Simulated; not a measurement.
**ZnRe: a listed cell, distorted in several ways**

A set of self-consistent runs on ZnRe under moves of single atoms, further strains and shifts, swapped elements, distortions that keep the symmetry, to map its energy surface near the listed cell.

Computed with an electronic-structure code (DFT PBEsol, scalar-relativistic, plane waves, PAW, unless a step's input says otherwise).

3 further runs of the same task are left out: 3 that didn't finish.

### Step 1. The system as given

The structure is hexagonal, space group P-6m2 (No. 187). The conventional cell has a = 2.748 Å, b = 2.748 Å, c = 4.494 Å, α = 90.00°, β = 90.00°, γ = 120.00°. Around Zn (site symmetry -6m2) lie 6 Zn at 2.75 Å and 6 Re at 2.75 Å. Re (site symmetry -6m2) has 6 Re at 2.75 Å and 6 Zn at 2.75 Å as nearest neighbours.

As a file:

```
CELL_PARAMETERS angstrom
2.74822 0.00000 0.00000
-1.37411 2.38003 0.00000
0.00000 0.00000 4.49407
ATOMIC_POSITIONS crystal
Zn 0.00000 0.00000 0.00000
Re 0.33333 0.66667 0.50000
```

The structure comes from the Materials Project (structure only).

### Step 2. One atom moved

Against the listed cell: atom 2 (Re) moved by 0.15 Å.

Input file input.yaml:

```yaml
crystal:
  lattice:
    - [2.7482183437, 0.0, 0.0]
    - [-1.3741091718, 2.3800269008, 0.0]
    - [0.0, 0.0, 4.494066]
  atoms:
    - { symbol: Zn, position: [0.0, 0.0, 0.0] }
    - { symbol: Re, position: [0.3879141461, 0.66666667, 0.5] }
basis:
  ecutwfc: 420
kpoints:
  mp_grid: { grid: [15, 15, 8] }
hamiltonian:
  xc: pbesol
scf:
  occupations: { method: gaussian, width: 0.1 }
output:
  forces: true
  stress: true
  eigenvalues: true
```

Run with:

```bash
> dft run input.yaml --threads 1 --pin off --max-ram 1331MiB --backend cpu --events-out ev --progress --plain --runs-dir out
```

Output, shortened:

```text
Warning: RAYON_NUM_THREADS=1 ignored (pool sized by the plan → 1); use --threads N
[...]
Pseudopotentials: kind: paw
Pseudopotential: Zn, paw, valence charge 12, recommended cutoff 420 eV (normal), Zn.paw
Pseudopotential: Re, paw, valence charge 15, recommended cutoff 420 eV (normal), Re.paw
Functional definition: PBEsol
[...]
Crystal: 2 atoms, lattice volume = 29.395 Å³
Basis set: ecut = 420 eV, 573 PW (Γ), exchange–correlation on 40×40×64 points (8 copies of the dense FFT grid, shifted against one another)
Bands: 18, of which v1, the nominal top of the filled ones, is band 14 counted from 1 (13 counted from 0)
Symmetry: 2 space group operations
Space group: Pm (ITA 6), of the structure as read, at distance tolerance 3.1e-5 Å
k-points: 565 of 1800 (time reversal used)
[...]
SCF iter   1: F=—  HF=-14017.627530 eV  |F-HF|=—  |Δ(HF+E_count)|=         —  Δρ=8.07e-3  dr2=3.70e-2  ethr=1.77e-3  ⟨swp⟩=5.0  Hψ=49595  notcnv=0
[...]
SCF iter   6: F=-14017.619597 eV  HF=-14017.619597 eV  |F-HF|=5.65e-8  |Δ(HF+E_count)|=   1.27e-7  Δρ=1.57e-5  dr2=8.38e-8  ethr=3.70e-10  ⟨swp⟩=3.8  Hψ=44597  notcnv=0
[...]
SCF converged after 6 iterations
Free energy (F): -14017.619597 eV
[...]
E sigma→0 (E₀):  -14017.616335 eV
Entropy (-TS):   -0.006522 eV (-3.261 meV/atom)
Fermi energy:    17.533063 eV
[...]
--- Forces (eV/Å), atoms counted from 1 ---
  atom   1  Zn     0.25599917     0.03758989     0.00000000
  atom   2  Re    -0.25599630    -0.03758916     0.00000000
[...]
--- Stress (GPa, compression-positive) ---
       -9.059855       0.917615       0.000000
        0.917615      -8.920160       0.000000
        0.000000       0.000000      -8.718880
  P = ⅓ Tr σ = -8.8996 GPa (-88.996 kbar)
--- Band table (eV; the first three rows and the last of 565) ---
  k-point 0: bands = ["-62.5140", "-24.5206", "-23.8466", "-23.8368", "7.2515", "9.6451", "10.2788", "10.2829", "10.6333", "10.6911", "12.5164", "15.9762", "16.2884", "16.3177", "19.2465", "19.2754", "22.2832", "31.4497"]
[...]
```

Wall time 13 s (1 thread of an x86-64 CPU, shared host); peak memory 0.65 GiB.

### Step 3. One element swapped, cell strained: Re → Hf, first probe

The change: Hf takes all sites of Re, and lengths are scaled by 1.053 as a first guess of the size; strain xx, yy, zz, yz, xz, xy = -2.8, -2.8, -2.8, +0.0, +0.0, +0.0 %.

Input file input.yaml:

```yaml
crystal:
  lattice:
    - [2.8132118351, 0.0, 0.0]
    - [-1.4066059175, 2.4363129154, 0.0]
    - [0.0, 0.0, 4.600347599]
  atoms:
    - { symbol: Zn, position: [0.0, 0.0, 0.0] }
    - { symbol: Hf, position: [0.33333333, 0.66666667, 0.5] }
basis:
  ecutwfc: 420
kpoints:
  mp_grid: { grid: [9, 9, 4] }
hamiltonian:
  xc: pbesol
scf:
  occupations: { method: gaussian, width: 0.1 }
output:
  forces: true
  stress: true
  eigenvalues: true
```

Run with:

```bash
> dft run input.yaml --threads 1 --pin off --max-ram 1331MiB --backend cpu --events-out ev --progress --plain --runs-dir out
```

Output, shortened:

```text
[...]
SCF converged after 7 iterations
Free energy (F): -18878.670319 eV
[...]
E sigma→0 (E₀):  -18878.669030 eV
Entropy (-TS):   -0.002578 eV (-1.289 meV/atom)
Fermi energy:    19.346377 eV
[...]
--- Forces (eV/Å), atoms counted from 1 ---
  atom   1  Zn     0.00000000     0.00000000     0.00000000
  atom   2  Hf     0.00000000     0.00000000     0.00000000
[...]
--- Stress (GPa, compression-positive) ---
       14.916239       0.000000       0.000000
        0.000000      14.916239       0.000000
        0.000000       0.000000      20.026441
  P = ⅓ Tr σ = 16.6196 GPa (166.196 kbar)
--- Band table (eV; the first three rows and the last of 36) ---
  k-point 0: bands = ["-41.9081", "-10.8118", "-9.7578", "-9.7578", "8.1053", "8.1939", "8.2160", "8.2160", "8.2803", "8.2803", "8.3482", "9.9244", "11.6207", "12.0387", "12.0387", "12.3393", "12.3393", "16.0231", "18.7037", "21.3302", "21.3302", "25.4233", "25.4233"]
[...]
```

It took 1.8 s on 1 thread of an x86-64 CPU, shared host; peak memory 0.38 GiB.

### Step 4. Substitution of an element, cell strained: Re → Hf

Edit input.yaml of step 3 so:

```diff
@@ -11,3 +11,3 @@
 kpoints:
-  mp_grid: { grid: [9, 9, 4] }
+  mp_grid: { grid: [18, 18, 10] }
 hamiltonian:
@@ -20 +20,2 @@
   eigenvalues: true
+  populations: true
```

Run with:

```bash
> dft run input.yaml --threads 1 --pin off --max-ram 1331MiB --backend cpu --events-out ev --progress --plain --runs-dir out
```

Output, shortened:

```text
Warning: RAYON_NUM_THREADS=1 ignored (pool sized by the plan → 1); use --threads N
[...]
Pseudopotentials: kind: paw
Pseudopotential: Zn, paw, valence charge 12, recommended cutoff 420 eV (normal), Zn.paw
Pseudopotential: Hf, paw, valence charge 26, recommended cutoff 420 eV (normal), Hf.paw
Functional definition: PBEsol
[...]
Crystal: 2 atoms, lattice volume = 31.530 Å³
Basis set: ecut = 420 eV, 615 PW (Γ), exchange–correlation on 40×40×64 points (8 copies of the dense FFT grid, shifted against one another)
Bands: 23, of which v1, the nominal top of the filled ones, is band 19 counted from 1 (18 counted from 0)
Symmetry: 12 space group operations
Space group: P-6m2 (ITA 187), of the structure as read, at distance tolerance 3.2e-5 Å
k-points: 222 of 3240 (time reversal used)
[...]
SCF iter   1: F=—  HF=-18878.660317 eV  |F-HF|=—  |Δ(HF+E_count)|=         —  Δρ=7.72e-3  dr2=1.55e-2  ethr=1.77e-3  ⟨swp⟩=5.7  Hψ=20784  notcnv=0
[...]
SCF iter   8: F=-18878.656583 eV  HF=-18878.656583 eV  |F-HF|=8.09e-9  |Δ(HF+E_count)|=   1.14e-7  Δρ=1.02e-5  dr2=2.31e-8  ethr=2.63e-10  ⟨swp⟩=5.7  Hψ=23139  notcnv=0
[...]
SCF converged after 8 iterations
Free energy (F): -18878.656583 eV
[...]
E sigma→0 (E₀):  -18878.654393 eV
Entropy (-TS):   -0.004379 eV (-2.189 meV/atom)
Fermi energy:    19.244996 eV
[...]
--- Forces (eV/Å), atoms counted from 1 ---
  atom   1  Zn     0.00000000     0.00000000     0.00000000
  atom   2  Hf     0.00000000    -0.00000000     0.00000000
[...]
--- Stress (GPa, compression-positive) ---
       15.023536       0.000000       0.000000
        0.000000      15.023536       0.000000
        0.000000       0.000000      20.308315
  P = ⅓ Tr σ = 16.7851 GPa (167.851 kbar)
--- Band table (eV; the first three rows and the last of 222) ---
[... band rows left out ...]
[...]
--- Löwdin populations: 2 sites ---
  site symbol       q [e]
     0     Zn     10.9806
     1     Hf     26.6182
  spilling = 0.010558 (of n_electrons = 38.000000)
```

Wall time 9.9 s (1 thread of an x86-64 CPU, shared host); peak memory 0.5 GiB.

Site by site:

```
atom  Löwdin electrons
 Zn1             10.98
 Hf2             26.62
```

The Löwdin counts miss 0.40 of the 38 electrons, which the atomic orbitals do not span, so they are no charges.

### Step 5. A change within a subgroup

Against the listed cell: strain xx, yy, zz, yz, xz, xy = -2.5, -4.5, -3.5, +0.0, +0.0, +0.3 %; atoms moved by 0.25 Å root mean square, at most 0.25 Å.

Input file input.yaml:

```yaml
crystal:
  lattice:
    - [2.6784960443, 0.0076125648, 0.0]
    - [-1.3326553476, 2.2691194079, 0.0]
    - [0.0, 0.0, 4.3384364944]
  atoms:
    - { symbol: Zn, position: [-0.0934493316, -0.0051843394, 0.0] }
    - { symbol: Re, position: [0.4267826616, 0.6718510094, 0.5] }
basis:
  ecutwfc: 420
kpoints:
  mp_grid: { grid: [16, 16, 8] }
hamiltonian:
  xc: pbesol
scf:
  occupations: { method: gaussian, width: 0.1 }
output:
  forces: true
  stress: true
  eigenvalues: true
  write_density: true
  write_potential: true
  elf: true
  volumetric_format: npy
```

Run with:

```bash
> dft run input.yaml --threads 1 --pin off --max-ram 1331MiB --backend cpu --events-out ev --progress --plain --runs-dir out
```

Output, shortened:

```text
Warning: RAYON_NUM_THREADS=1 ignored (pool sized by the plan → 1); use --threads N
[...]
Pseudopotentials: kind: paw
Pseudopotential: Zn, paw, valence charge 12, recommended cutoff 420 eV (normal), Zn.paw
Pseudopotential: Re, paw, valence charge 15, recommended cutoff 420 eV (normal), Re.paw
Functional definition: PBEsol
[...]
Crystal: 2 atoms, lattice volume = 26.412 Å³
Basis set: ecut = 420 eV, 545 PW (Γ), exchange–correlation on 36×36×60 points (8 copies of the dense FFT grid, shifted against one another)
Bands: 18, of which v1, the nominal top of the filled ones, is band 14 counted from 1 (13 counted from 0)
Symmetry: 2 space group operations
Space group: Pm (ITA 6), of the structure as read, at distance tolerance 3.0e-5 Å
k-points: 650 of 2048 (time reversal used)
[...]
SCF iter   1: F=—  HF=-14017.302276 eV  |F-HF|=—  |Δ(HF+E_count)|=         —  Δρ=9.46e-3  dr2=4.82e-2  ethr=1.77e-3  ⟨swp⟩=5.1  Hψ=58234  notcnv=0
[...]
SCF iter   6: F=-14017.290690 eV  HF=-14017.290690 eV  |F-HF|=1.77e-8  |Δ(HF+E_count)|=   1.32e-7  Δρ=1.58e-5  dr2=4.04e-8  ethr=3.70e-10  ⟨swp⟩=7.5  Hψ=80960  notcnv=0
[...]
SCF converged after 6 iterations
Free energy (F): -14017.290690 eV
[...]
E sigma→0 (E₀):  -14017.288148 eV
Entropy (-TS):   -0.005085 eV (-2.542 meV/atom)
Fermi energy:    20.014465 eV
[...]
--- Forces (eV/Å), atoms counted from 1 ---
  atom   1  Zn     1.09230657     0.62454416     0.00000000
  atom   2  Re    -1.09231472    -0.62455400     0.00000000
[...]
--- Stress (GPa, compression-positive) ---
       17.432052       5.046855       0.000000
        5.046856      23.755385       0.000000
        0.000000       0.000000      28.728934
  P = ⅓ Tr σ = 23.3055 GPa (233.055 kbar)
--- Band table (eV; the first three rows and the last of 650) ---
  k-point 0: bands = ["-59.9834", "-22.0984", "-21.2021", "-21.1473", "8.8537", "11.5406", "12.2793", "12.4103", "12.6866", "12.8630", "14.3414", "18.2833", "18.3778", "18.8390", "22.0030", "22.1355", "25.6014", "33.7563"]
[...]
```

It took 19 s on 1 thread of an x86-64 CPU, shared host; peak memory 0.65 GiB.

Density in a lattice plane of the grid's cell (edges 2.68 and 4.34 Å, at 0.672 of the third edge), which holds Re.

Values in e/Å³, 12 rows by 8 columns:
```
0.31 0.22 0.21 0.26 0.36 0.57 0.70 0.55
0.25 0.22 0.24 0.30 0.36 0.40 0.40 0.33
0.25 0.28 0.40 0.59 0.62 0.47 0.35 0.28
0.33 0.52 1.34 2.48 2.38 1.17 0.51 0.34
0.48 1.23 3.90 6.24 6.07 3.30 1.02 0.46
0.58 1.87 5.45 6.76 6.91 4.86 1.51 0.55
0.48 1.23 3.90 6.24 6.07 3.30 1.02 0.46
0.33 0.52 1.34 2.48 2.38 1.17 0.51 0.34
0.25 0.28 0.40 0.59 0.62 0.47 0.35 0.28
0.25 0.22 0.24 0.30 0.36 0.40 0.40 0.33
0.31 0.22 0.21 0.26 0.36 0.57 0.70 0.55
0.37 0.23 0.21 0.25 0.39 0.75 1.04 0.77
```
Columns run along the first of these edges and rows up along the second, over one cell in 8 and 12 even steps from the bottom left corner. Atoms in the plane (fractional): Re at (0.43, 0.50).

ELF in the same plane.

Ten even steps from '0' (0.16) to '9' (0.73):
```
00122211100000
01123322110000
11223333221111
22122333332222
21111333322333
31013565311234
21137998631134
21379999963124
22599757995224
33699425996224
22599757995224
21379999963124
21137998631134
31013565311234
21111333322333
22122333332222
11223333221111
01123322110000
00122211100000
00112211100000
```
Columns run along the first of these edges and rows up along the second, over one cell in 14 and 20 even steps from the bottom left corner. Atoms in the plane (fractional): Re at (0.43, 0.50).

Both are smooth fields of the valence electrons: close to the nuclei they are not physical.

Outside the cores ELF peaks at 0.48 beside Zn, off the lines to its neighbours, 1.4 Å from Zn; 0.48 between the atoms, 1.5 Å from Re.

### Step 6. One atom moved

The change: atom 2 (Re) moved by 0.23 Å.

Input file input.yaml:

```yaml
crystal:
  lattice:
    - [2.7482183437, 0.0, 0.0]
    - [-1.3741091718, 2.3800269008, 0.0]
    - [0.0, 0.0, 4.494066]
  atoms:
    - { symbol: Zn, position: [0.0, 0.0, 0.0] }
    - { symbol: Re, position: [0.3806017033, 0.7612034166, 0.5] }
basis:
  ecutwfc: 420
kpoints:
  mp_grid: { grid: [15, 15, 8] }
hamiltonian:
  xc: pbesol
scf:
  occupations: { method: gaussian, width: 0.1 }
output:
  forces: true
  stress: true
  eigenvalues: true
  populations: true
  write_density: true
  write_potential: true
  elf: true
  volumetric_format: npy
```

Run with:

```bash
> dft run input.yaml --threads 1 --pin off --max-ram 1331MiB --backend cpu --events-out ev --progress --plain --runs-dir out
```

Output, shortened:

```text
Warning: RAYON_NUM_THREADS=1 ignored (pool sized by the plan → 1); use --threads N
[...]
Pseudopotentials: kind: paw
Pseudopotential: Zn, paw, valence charge 12, recommended cutoff 420 eV (normal), Zn.paw
Pseudopotential: Re, paw, valence charge 15, recommended cutoff 420 eV (normal), Re.paw
Functional definition: PBEsol
[...]
Crystal: 2 atoms, lattice volume = 29.395 Å³
Basis set: ecut = 420 eV, 573 PW (Γ), exchange–correlation on 40×40×64 points (8 copies of the dense FFT grid, shifted against one another)
Bands: 18, of which v1, the nominal top of the filled ones, is band 14 counted from 1 (13 counted from 0)
Symmetry: 4 space group operations
Space group: Amm2 (ITA 38), of the structure as read, at distance tolerance 3.1e-5 Å
k-points: 320 of 1800 (time reversal used)
[...]
SCF converged after 7 iterations
Free energy (F): -14017.602199 eV
[...]
E sigma→0 (E₀):  -14017.598805 eV
Entropy (-TS):   -0.006788 eV (-3.394 meV/atom)
Fermi energy:    17.533427 eV
[...]
--- Forces (eV/Å), atoms counted from 1 ---
  atom   1  Zn     0.00000000     0.29140981     0.00000000
  atom   2  Re    -0.00000000    -0.29140959     0.00000000
[...]
--- Stress (GPa, compression-positive) ---
       -7.410987      -0.000000       0.000000
       -0.000000     -10.420190       0.000000
        0.000000       0.000000      -7.922346
  P = ⅓ Tr σ = -8.5845 GPa (-85.845 kbar)
--- Band table (eV; the first three rows and the last of 320) ---
  k-point 0: bands = ["-62.5115", "-24.5194", "-23.8470", "-23.8322", "7.2516", "9.6407", "10.2695", "10.2811", "10.6094", "10.7005", "12.5094", "15.9791", "16.2989", "16.3254", "19.2508", "19.2883", "22.2889", "31.3639"]
[...]
--- Löwdin populations: 2 sites ---
  site symbol       q [e]
     0     Zn     11.0868
     1     Re     15.3199
  spilling = 0.021974 (of n_electrons = 27.000000)
```

Run time: 9.7 s. Hardware: 1 thread of an x86-64 CPU, shared host; peak memory 0.52 GiB.

Per atom:

```
atom  Löwdin electrons
 Zn1             11.09
 Re2             15.32
```

The Löwdin counts miss 0.59 of the 27 electrons, which the atomic orbitals do not span, so they are no charges.

Axes a, b and c in the maps are those of this run's conventional cell (a, b, c = 4.494, 2.748, 4.760 Å).

Density in a lattice plane of the grid's cell (edges 4.49 and 4.76 Å, at 0.000 of the third edge), which holds Zn and Re.

Values in e/Å³, 12 rows by 12 columns:
```
 9.00  3.09  0.66  0.31  0.31  0.39  0.44  0.39  0.31  0.31  0.66  3.09
 0.72  0.51  0.29  0.24  0.28  0.38  0.44  0.38  0.28  0.24  0.29  0.51
 0.20  0.18  0.17  0.18  0.24  0.33  0.38  0.33  0.24  0.18  0.17  0.18
 0.15  0.14  0.14  0.17  0.24  0.34  0.39  0.34  0.24  0.17  0.14  0.14
 0.18  0.17  0.17  0.21  0.34  0.62  0.88  0.62  0.34  0.21  0.17  0.17
 0.24  0.21  0.23  0.33  0.91  2.86  4.52  2.86  0.91  0.33  0.23  0.21
 0.20  0.21  0.26  0.51  2.27  6.15  6.82  6.15  2.27  0.51  0.26  0.21
 0.18  0.19  0.24  0.48  2.11  5.93  6.94  5.93  2.11  0.48  0.24  0.19
 0.22  0.21  0.22  0.31  0.77  2.38  3.80  2.38  0.77  0.31  0.22  0.21
 0.72  0.52  0.30  0.26  0.34  0.54  0.71  0.54  0.34  0.26  0.30  0.52
 9.01  3.09  0.65  0.30  0.29  0.34  0.38  0.34  0.29  0.30  0.65  3.09
45.62 11.55  1.07  0.35  0.30  0.35  0.38  0.35  0.30  0.35  1.07 11.55
```
Columns run along the first of these edges and rows up along the second, over one cell in 12 and 12 even steps from the bottom left corner. Atoms in the plane (fractional): Zn at (0.00, 0.00), Re at (0.50, 0.38).

ELF in the same plane.

Ten even steps from '0' (0.00) to '9' (0.74):
```
0001235655555556532100
0012335555555555533210
1222345555555555543222
2222345555565555543222
2222344556666655443222
2222334556666655433222
2223334445555544433322
2233333333444333333332
3334433224676422334433
3344443358999853344443
3344544589989985445443
3445545799646997545544
4445544799757997445544
3344443589999985344443
2233432247999742234332
2223343224565422343322
1122344433343334443221
0012235555555555532210
0001235666555666532100
0001235665555566532100
```
Columns run along the first of these edges and rows up along the second, over one cell in 22 and 20 even steps from the bottom left corner. Atoms in the plane (fractional): Zn at (0.00, 0.00), Re at (0.50, 0.38).

Both are smooth fields of the valence electrons: close to the nuclei they are not physical.

Maxima of ELF outside the ion cores: 0.49 between the atoms, 1.6 Å from Re; 0.48 beside Zn, off the lines to its neighbours, 1.4 Å from Zn.

### Step 7. A change within the space group

Against the listed cell: strain xx, yy, zz, yz, xz, xy = -3.1, -3.1, -0.1, +0.0, +0.0, +0.0 %.

Input file input.yaml:

```yaml
crystal:
  lattice:
    - [2.664370202, 0.0, 0.0]
    - [-1.332185101, 2.3074122801, 0.0]
    - [0.0, 0.0, 4.4917740263]
  atoms:
    - { symbol: Zn, position: [0.0, 0.0, 0.0] }
    - { symbol: Re, position: [0.33333333, 0.66666667, 0.5] }
basis:
  ecutwfc: 420
kpoints:
  mp_grid: { grid: [18, 18, 10] }
hamiltonian:
  xc: pbesol
scf:
  occupations: { method: gaussian, width: 0.1 }
output:
  forces: true
  stress: true
  eigenvalues: true
  populations: true
```

Run with:

```bash
> dft run input.yaml --threads 1 --pin off --max-ram 1331MiB --backend cpu --events-out ev --progress --plain --runs-dir out
```

Output, shortened:

```text
Warning: RAYON_NUM_THREADS=1 ignored (pool sized by the plan → 1); use --threads N
[...]
Pseudopotentials: kind: paw
Pseudopotential: Zn, paw, valence charge 12, recommended cutoff 420 eV (normal), Zn.paw
Pseudopotential: Re, paw, valence charge 15, recommended cutoff 420 eV (normal), Re.paw
Functional definition: PBEsol
[...]
Crystal: 2 atoms, lattice volume = 27.615 Å³
Basis set: ecut = 420 eV, 549 PW (Γ), exchange–correlation on 36×36×64 points (8 copies of the dense FFT grid, shifted against one another)
Bands: 18, of which v1, the nominal top of the filled ones, is band 14 counted from 1 (13 counted from 0)
Symmetry: 12 space group operations
Space group: P-6m2 (ITA 187), of the structure as read, at distance tolerance 3.0e-5 Å
k-points: 222 of 3240 (time reversal used)
[...]
SCF converged after 6 iterations
Free energy (F): -14017.640908 eV
[...]
E sigma→0 (E₀):  -14017.638476 eV
Entropy (-TS):   -0.004866 eV (-2.433 meV/atom)
Fermi energy:    18.967580 eV
[...]
--- Forces (eV/Å), atoms counted from 1 ---
  atom   1  Zn     0.00000000     0.00000000     0.00000000
  atom   2  Re     0.00000000    -0.00000000     0.00000000
[...]
--- Stress (GPa, compression-positive) ---
       10.841491      -0.000000       0.000000
       -0.000000      10.841491       0.000000
        0.000000       0.000000      -2.121987
  P = ⅓ Tr σ = 6.5203 GPa (65.203 kbar)
--- Band table (eV; the first three rows and the last of 222) ---
  k-point 0: bands = ["-61.0874", "-23.1361", "-22.2894", "-22.2894", "8.1641", "10.7277", "11.5124", "11.5124", "11.9706", "11.9706", "13.4604", "17.0071", "17.5654", "17.5654", "20.9974", "20.9974", "23.6259", "33.2008"]
[...]
--- Löwdin populations: 2 sites ---
  site symbol       q [e]
     0     Zn     11.0834
     1     Re     15.3216
  spilling = 0.022038 (of n_electrons = 27.000000)
```

It took 18 s on 1 thread of an x86-64 CPU, shared host; peak memory 0.46 GiB.

Per atom:

```
atom  Löwdin electrons
 Zn1             11.08
 Re2             15.32
```

The Löwdin counts miss 0.60 of the 27 electrons, which the atomic orbitals do not span, so they are no charges.

### Step 8. Summary of results

```
step                                                case  energy (meV/atom)  pressure (GPa)  largest force (eV/Å)  gap on the mesh (eV)
   2                                      one atom moved               +0.0            -8.9                  0.26                  0.00
   4  substitution of an element, cell strained: Re → Hf                n/a            16.8                  0.00                  0.00
   5                          a change within a subgroup            +164.1*            23.3                  1.26                  0.00
   6                                      one atom moved               +8.8            -8.6                  0.29                  0.00
   7                     a change within the space group             -11.1*             6.5                  0.00                  0.00
```

Energies are counted from step 2, with the smearing taken to zero; a star marks another k mesh, which can shift energies by itself, so starred rows don't rank against the others. Other atoms or functionals have another zero of energy (n/a). A gap of 0.00 means none on the mesh at this level.

What this shows: Among the distorted cells of the listed formula and level the largest force, 1.26 eV/Å, comes in step 5, shared by 2 atoms. The pressure is 23.3 GPa in the smallest cell and -8.9 GPa in the largest; between them shape and moved atoms count too. The distorted cells of the listed formula and level show no gap on the mesh. Spin-orbit coupling is left out for Hf, Re.
